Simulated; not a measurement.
# The series with 56 electrons, Ba to Md⁴⁵⁺

Aim: how levels and radii change as the nucleus grows at a fixed number of electrons, each ion in its NIST ground configuration.

Method: Dirac Kohn-Sham, PBE, spin-unpolarised, spherical densities, finite nucleus; open shells fill j = l - 1/2 first. Code: a radial shooting solver on a logarithmic mesh, Libxc functionals.

## (1) The system

```
electrons     : 56
ions          : Ba, Pr³⁺, Sm⁶⁺, Tb⁹⁺, Er¹²⁺, Lu¹⁵⁺, W¹⁸⁺, Ir²¹⁺, Hg²⁴⁺, Bi²⁷⁺, Rn³⁰⁺, Ac³³⁺, U³⁶⁺, Am³⁹⁺, Cf⁴²⁺, Md⁴⁵⁺
configuration : NIST ground configuration of each
```

In the logs a row gives level, spin channel, occupation and eigenvalue; Etot, Ekin, Encl (electron-nucleus), Eh (Hartree) and Exc are energies, all in hartree; err is the last residual, it the number of iterations.

## (2) Ba, [Xe] 6s2

Input:

```text
Z 56
configuration [Xe] 6s2
relativity Dirac
functional pbe,pbe
spin unpolarised
j_filling energy
nucleus finite rms 4.8378 fm
c 137.035999084
```

Log:

```text
1s1/2   1   2.0000       -1368.03236616
2s1/2   1   2.0000        -216.15092086
2p1/2   1   2.0000        -203.61415940
2p3/2   1   4.0000        -189.58581208
3s1/2   1   2.0000         -45.62723777
3p1/2   1   2.0000         -40.36428448
3p3/2   1   4.0000         -37.65268991
3d3/2   1   4.0000         -28.41808302
3d5/2   1   6.0000         -27.84007827
4s1/2   1   2.0000          -8.95202043
4p1/2   1   2.0000          -7.03874795
4p3/2   1   4.0000          -6.47365456
4d3/2   1   4.0000          -3.34880528
4d5/2   1   6.0000          -3.25276051
5s1/2   1   2.0000          -1.23586213
5p1/2   1   2.0000          -0.74106630
5p3/2   1   4.0000          -0.66495537
6s1/2   1   2.0000          -0.11866935
Etot -8138.991559089399
Ekin 8687.758112207175
Encl -19793.26997011545
Eh 3164.7163772219537
Exc -198.1960784030793
err 5.429734948139972e-09
it 14
```

6s1/2 is the highest filled level (-3.229 eV).

From the orbitals of this run (lengths in bohr):

```
level  occupation  energy (eV)     <r>  outermost maximum (interpolated)  90 % within  nodes
4p1/2           2      -191.53  0.6969                             0.638         1.02      2
4p3/2           4      -176.16  0.7241                             0.662         1.05      2
4d3/2           4      -91.126  0.7947                             0.691         1.20      1
4d5/2           6      -88.512  0.8047                             0.699         1.21      1
5s1/2           2      -33.630   1.639                              1.47         2.36      4
5p1/2           2      -20.165   1.863                              1.63         2.73      3
5p3/2           4      -18.094   1.948                              1.69         2.85      3
6s1/2           2       -3.229   4.792                              4.15         7.02      5
```

Radial density 4πr²ρ:

```
r (bohr)  4πr²ρ (e/bohr)
 0.00104           2.626
 0.00166           5.719
 0.00266           12.10
 0.00424           23.66
 0.00674           41.74
  0.0107           62.71
  0.0170           74.45
  0.0271           68.46
  0.0431           68.69
  0.0685           92.72
   0.109           82.16
   0.173           73.05
   0.278           70.87
   0.442           28.45
   0.703           31.41
    1.12           11.08
    1.78           5.926
    2.83           1.522
    4.50          0.5715
    7.15          0.1395
```

## (3) Pr³⁺, [Xe] 4f2

Input:

```text
Z 59
configuration [Xe] 4f2 6s0 5d0
relativity Dirac
functional pbe,pbe
spin unpolarised
j_filling energy
nucleus finite rms 4.8919 fm
c 137.035999084
```

Log:

```text
1s1/2   1   2.0000       -1536.27444230
2s1/2   1   2.0000        -247.98194014
2p1/2   1   2.0000        -234.43452682
2p3/2   1   4.0000        -216.71453604
3s1/2   1   2.0000         -54.40100883
3p1/2   1   2.0000         -48.63784645
3p3/2   1   4.0000         -45.12769770
3d3/2   1   4.0000         -35.06891561
3d5/2   1   6.0000         -34.31261966
4s1/2   1   2.0000         -11.70806355
4p1/2   1   2.0000          -9.54835632
4p3/2   1   4.0000          -8.78855517
4d3/2   1   4.0000          -5.23866111
4d5/2   1   6.0000          -5.10451612
4f5/2   1   2.0000          -1.10017384
4f7/2   1   0.0000          -1.08547885
5s1/2   1   2.0000          -2.40650094
5p1/2   1   2.0000          -1.80635277
5p3/2   1   4.0000          -1.69143186
6s1/2   1   0.0000          -0.77161758
5d3/2   1   0.0000          -0.88525973
5d5/2   1   0.0000          -0.87285629
Etot -9240.766505240224
Ekin 9938.73827077654
Encl -22486.984780531588
Eh 3523.21282894232
Exc -215.73282442749655
err 2.4768425310135343e-09
it 14
```

4f5/2 is the highest filled level (-29.937 eV).

## (4) Sm⁶⁺, [Kr] 4d10 4f4 5s2 5p4

Input:

```text
Z 62
configuration [Kr] 4d10 4f4 5s2 5p4 6s0 5d0
relativity Dirac
functional pbe,pbe
spin unpolarised
j_filling energy
nucleus finite rms 5.0819 fm
c 137.035999084
```

Log:

```text
1s1/2   1   2.0000       -1716.63334610
2s1/2   1   2.0000        -283.04843902
2p1/2   1   2.0000        -268.46418913
2p3/2   1   4.0000        -246.31255554
3s1/2   1   2.0000         -64.53499372
3p1/2   1   2.0000         -58.25630868
3p3/2   1   4.0000         -53.77138656
3d3/2   1   4.0000         -42.87714821
3d5/2   1   6.0000         -41.90347877
4s1/2   1   2.0000         -15.34025360
4p1/2   1   2.0000         -12.92616518
4p3/2   1   4.0000         -11.92984313
4d3/2   1   4.0000          -7.94728542
4d5/2   1   6.0000          -7.76687002
4f5/2   1   4.0000          -3.09811244
4f7/2   1   0.0000          -3.07295955
5s1/2   1   2.0000          -4.29329055
5p1/2   1   2.0000          -3.55905446
5p3/2   1   2.0000          -3.38031610
6s1/2   1   0.0000          -1.86878775
5d3/2   1   0.0000          -2.30347344
5d5/2   1   0.0000          -2.27784297
Etot -10425.130353226345
Ekin 11303.95718085576
Encl -25369.754583899194
Eh 3874.0456878928762
Exc -233.3786380757858
err 3.687740431901456e-09
it 14
```

The top filled level is 4f5/2, -84.304 eV.

## (5) Tb⁹⁺, [Kr] 4d10 4f6 5s2 5p2

Input:

```text
Z 65
configuration [Kr] 4d10 4f6 5s2 5p2 6s0 5d0
relativity Dirac
functional pbe,pbe
spin unpolarised
j_filling energy
nucleus finite rms 5.06 fm
c 137.035999084
```

Log:

```text
1s1/2   1   2.0000       -1909.17217296
2s1/2   1   2.0000        -321.10577142
2p1/2   1   2.0000        -305.44949274
2p3/2   1   4.0000        -278.01481129
3s1/2   1   2.0000         -75.71356898
3p1/2   1   2.0000         -68.90127083
3p3/2   1   4.0000         -63.23754557
3d3/2   1   4.0000         -51.49343727
3d5/2   1   6.0000         -50.25819460
4s1/2   1   2.0000         -19.50168681
4p1/2   1   2.0000         -16.82177988
4p3/2   1   4.0000         -15.53802933
4d3/2   1   4.0000         -11.10825320
4d5/2   1   6.0000         -10.87158271
4f5/2   1   6.0000          -5.53365922
4f7/2   1   0.0000          -5.49547231
5s1/2   1   2.0000          -6.54115413
5p1/2   1   2.0000          -5.66704521
5p3/2   1   0.0000          -5.40504159
6s1/2   1   0.0000          -3.24493927
5d3/2   1   0.0000          -4.06793447
5d5/2   1   0.0000          -4.02536289
Etot -11695.631820142842
Ekin 12792.58266949228
Encl -28474.10958749987
Eh 4237.582700306794
Exc -251.68760244204736
err 4.280778365885057e-09
it 15
```

4f5/2 is the highest filled level (-150.58 eV).

## (6) Er¹²⁺, [Kr] 4d10 4f8 5s2

Input:

```text
Z 68
configuration [Kr] 4d10 4f8 5s2 5p0 6s0
relativity Dirac
functional pbe,pbe
spin unpolarised
j_filling energy
nucleus finite rms 5.2516 fm
c 137.035999084
```

Log:

```text
1s1/2   1   2.0000       -2114.38300581
2s1/2   1   2.0000        -362.35398889
2p1/2   1   2.0000        -345.59538973
2p3/2   1   4.0000        -311.89929398
3s1/2   1   2.0000         -88.04068739
3p1/2   1   2.0000         -80.67734437
3p3/2   1   4.0000         -73.59799122
3d3/2   1   4.0000         -60.98910927
3d5/2   1   6.0000         -59.44217764
4s1/2   1   2.0000         -24.25496477
4p1/2   1   2.0000         -21.29623815
4p3/2   1   4.0000         -19.66406588
4d3/2   1   4.0000         -14.76877238
4d5/2   1   6.0000         -14.46387175
4f5/2   1   6.0000          -8.43493835
4f7/2   1   2.0000          -8.38018394
5s1/2   1   2.0000          -9.16889405
5p1/2   1   0.0000          -8.14703087
5p3/2   1   0.0000          -7.77696622
6s1/2   1   0.0000          -4.88898174
Etot -13054.058155566257
Ekin 14410.210312650157
Encl -31804.800236346953
Eh 4611.170555951603
Exc -270.6387878210644
err 7.986806420368175e-09
it 15
```

The top filled level is 4f7/2, -228.04 eV.

## (7) Lu¹⁵⁺, [Kr] 4d10 4f10

Input:

```text
Z 71
configuration [Kr] 4d10 4f10 5s0 5p0
relativity Dirac
functional pbe,pbe
spin unpolarised
j_filling energy
nucleus finite rms 5.37 fm
c 137.035999084
```

Log:

```text
1s1/2   1   2.0000       -2332.79890105
2s1/2   1   2.0000        -406.95419921
2p1/2   1   2.0000        -389.05265068
2p3/2   1   4.0000        -347.97513936
3s1/2   1   2.0000        -101.57328777
3p1/2   1   2.0000         -93.63892631
3p3/2   1   4.0000         -84.87093553
3d3/2   1   4.0000         -71.38137550
3d5/2   1   6.0000         -69.46664052
4s1/2   1   2.0000         -29.62889990
4p1/2   1   2.0000         -26.37702588
4p3/2   1   4.0000         -24.32478358
4d3/2   1   4.0000         -18.94473427
4d5/2   1   6.0000         -18.55781184
4f5/2   1   6.0000         -11.81283170
4f7/2   1   4.0000         -11.73734774
5s1/2   1   0.0000         -12.19113544
5p1/2   1   0.0000         -11.01374836
5p3/2   1   0.0000         -10.50599522
Etot -14501.35781347439
Ekin 16165.292578204953
Encl -35371.00267526906
Eh 4994.5952388644455
Exc -290.2429552747276
err 1.2729521448437142e-08
it 14
```

The top filled level is 4f7/2, -319.39 eV.

## (8) W¹⁸⁺, [Kr] 4d10 4f10

Input:

```text
Z 74
configuration [Kr] 4d10 4f10 5s0 5p0
relativity Dirac
functional pbe,pbe
spin unpolarised
j_filling energy
nucleus finite rms 5.3658 fm
c 137.035999084
```

Log:

```text
1s1/2   1   2.0000       -2565.66790161
2s1/2   1   2.0000        -455.88730632
2p1/2   1   2.0000        -436.76878242
2p3/2   1   4.0000        -387.04540807
3s1/2   1   2.0000        -117.31771168
3p1/2   1   2.0000        -108.78326278
3p3/2   1   4.0000         -98.01689129
3d3/2   1   4.0000         -83.61725917
3d5/2   1   6.0000         -81.27517322
4s1/2   1   2.0000         -36.40197665
4p1/2   1   2.0000         -32.83394748
4p3/2   1   4.0000         -30.23596304
4d3/2   1   4.0000         -24.33874289
4d5/2   1   6.0000         -23.84159307
4f5/2   1   6.0000         -16.35389586
4f7/2   1   4.0000         -16.24734433
5s1/2   1   0.0000         -15.89296011
5p1/2   1   0.0000         -14.53355231
5p3/2   1   0.0000         -13.83093191
Etot -16042.05378303284
Ekin 18076.76863805903
Encl -39152.84844987164
Eh 5342.928372268203
Exc -308.9023434884306
err 7.96358390318459e-09
it 14
```

Highest occupied level: 4f7/2 at -442.11 eV.

## (9) Ir²¹⁺, [Kr] 4d10 4f10

Input:

```text
Z 77
configuration [Kr] 4d10 4f10 5s0 5p0
relativity Dirac
functional pbe,pbe
spin unpolarised
j_filling energy
nucleus finite rms 5.4032 fm
c 137.035999084
```

Log:

```text
1s1/2   1   2.0000       -2813.09751682
2s1/2   1   2.0000        -508.72786078
2p1/2   1   2.0000        -488.34278805
2p3/2   1   4.0000        -428.51490192
3s1/2   1   2.0000        -134.57941114
3p1/2   1   2.0000        -125.42252037
3p3/2   1   4.0000        -112.29505515
3d3/2   1   4.0000         -96.96912610
3d5/2   1   6.0000         -94.13060431
4s1/2   1   2.0000         -43.95008977
4p1/2   1   2.0000         -40.05283567
4p3/2   1   4.0000         -36.79228532
4d3/2   1   4.0000         -30.36789499
4d5/2   1   6.0000         -29.73773808
4f5/2   1   6.0000         -21.51542748
4f7/2   1   4.0000         -21.37031442
5s1/2   1   0.0000         -20.04684352
5p1/2   1   0.0000         -18.50059017
5p3/2   1   0.0000         -17.55529368
Etot -17676.8205950944
Ekin 20151.77908186982
Encl -43192.58963394727
Eh 5691.808255125258
Exc -327.81829814221123
err 5.483164098833996e-09
it 14
```

Highest occupied level: 4f7/2 at -581.52 eV.

[end of part 1 of 2]

Cost: 16 timed runs behind this needed 0.17 to 0.21 s of wall time each (median 0.18 s), on one thread (processor not recorded).
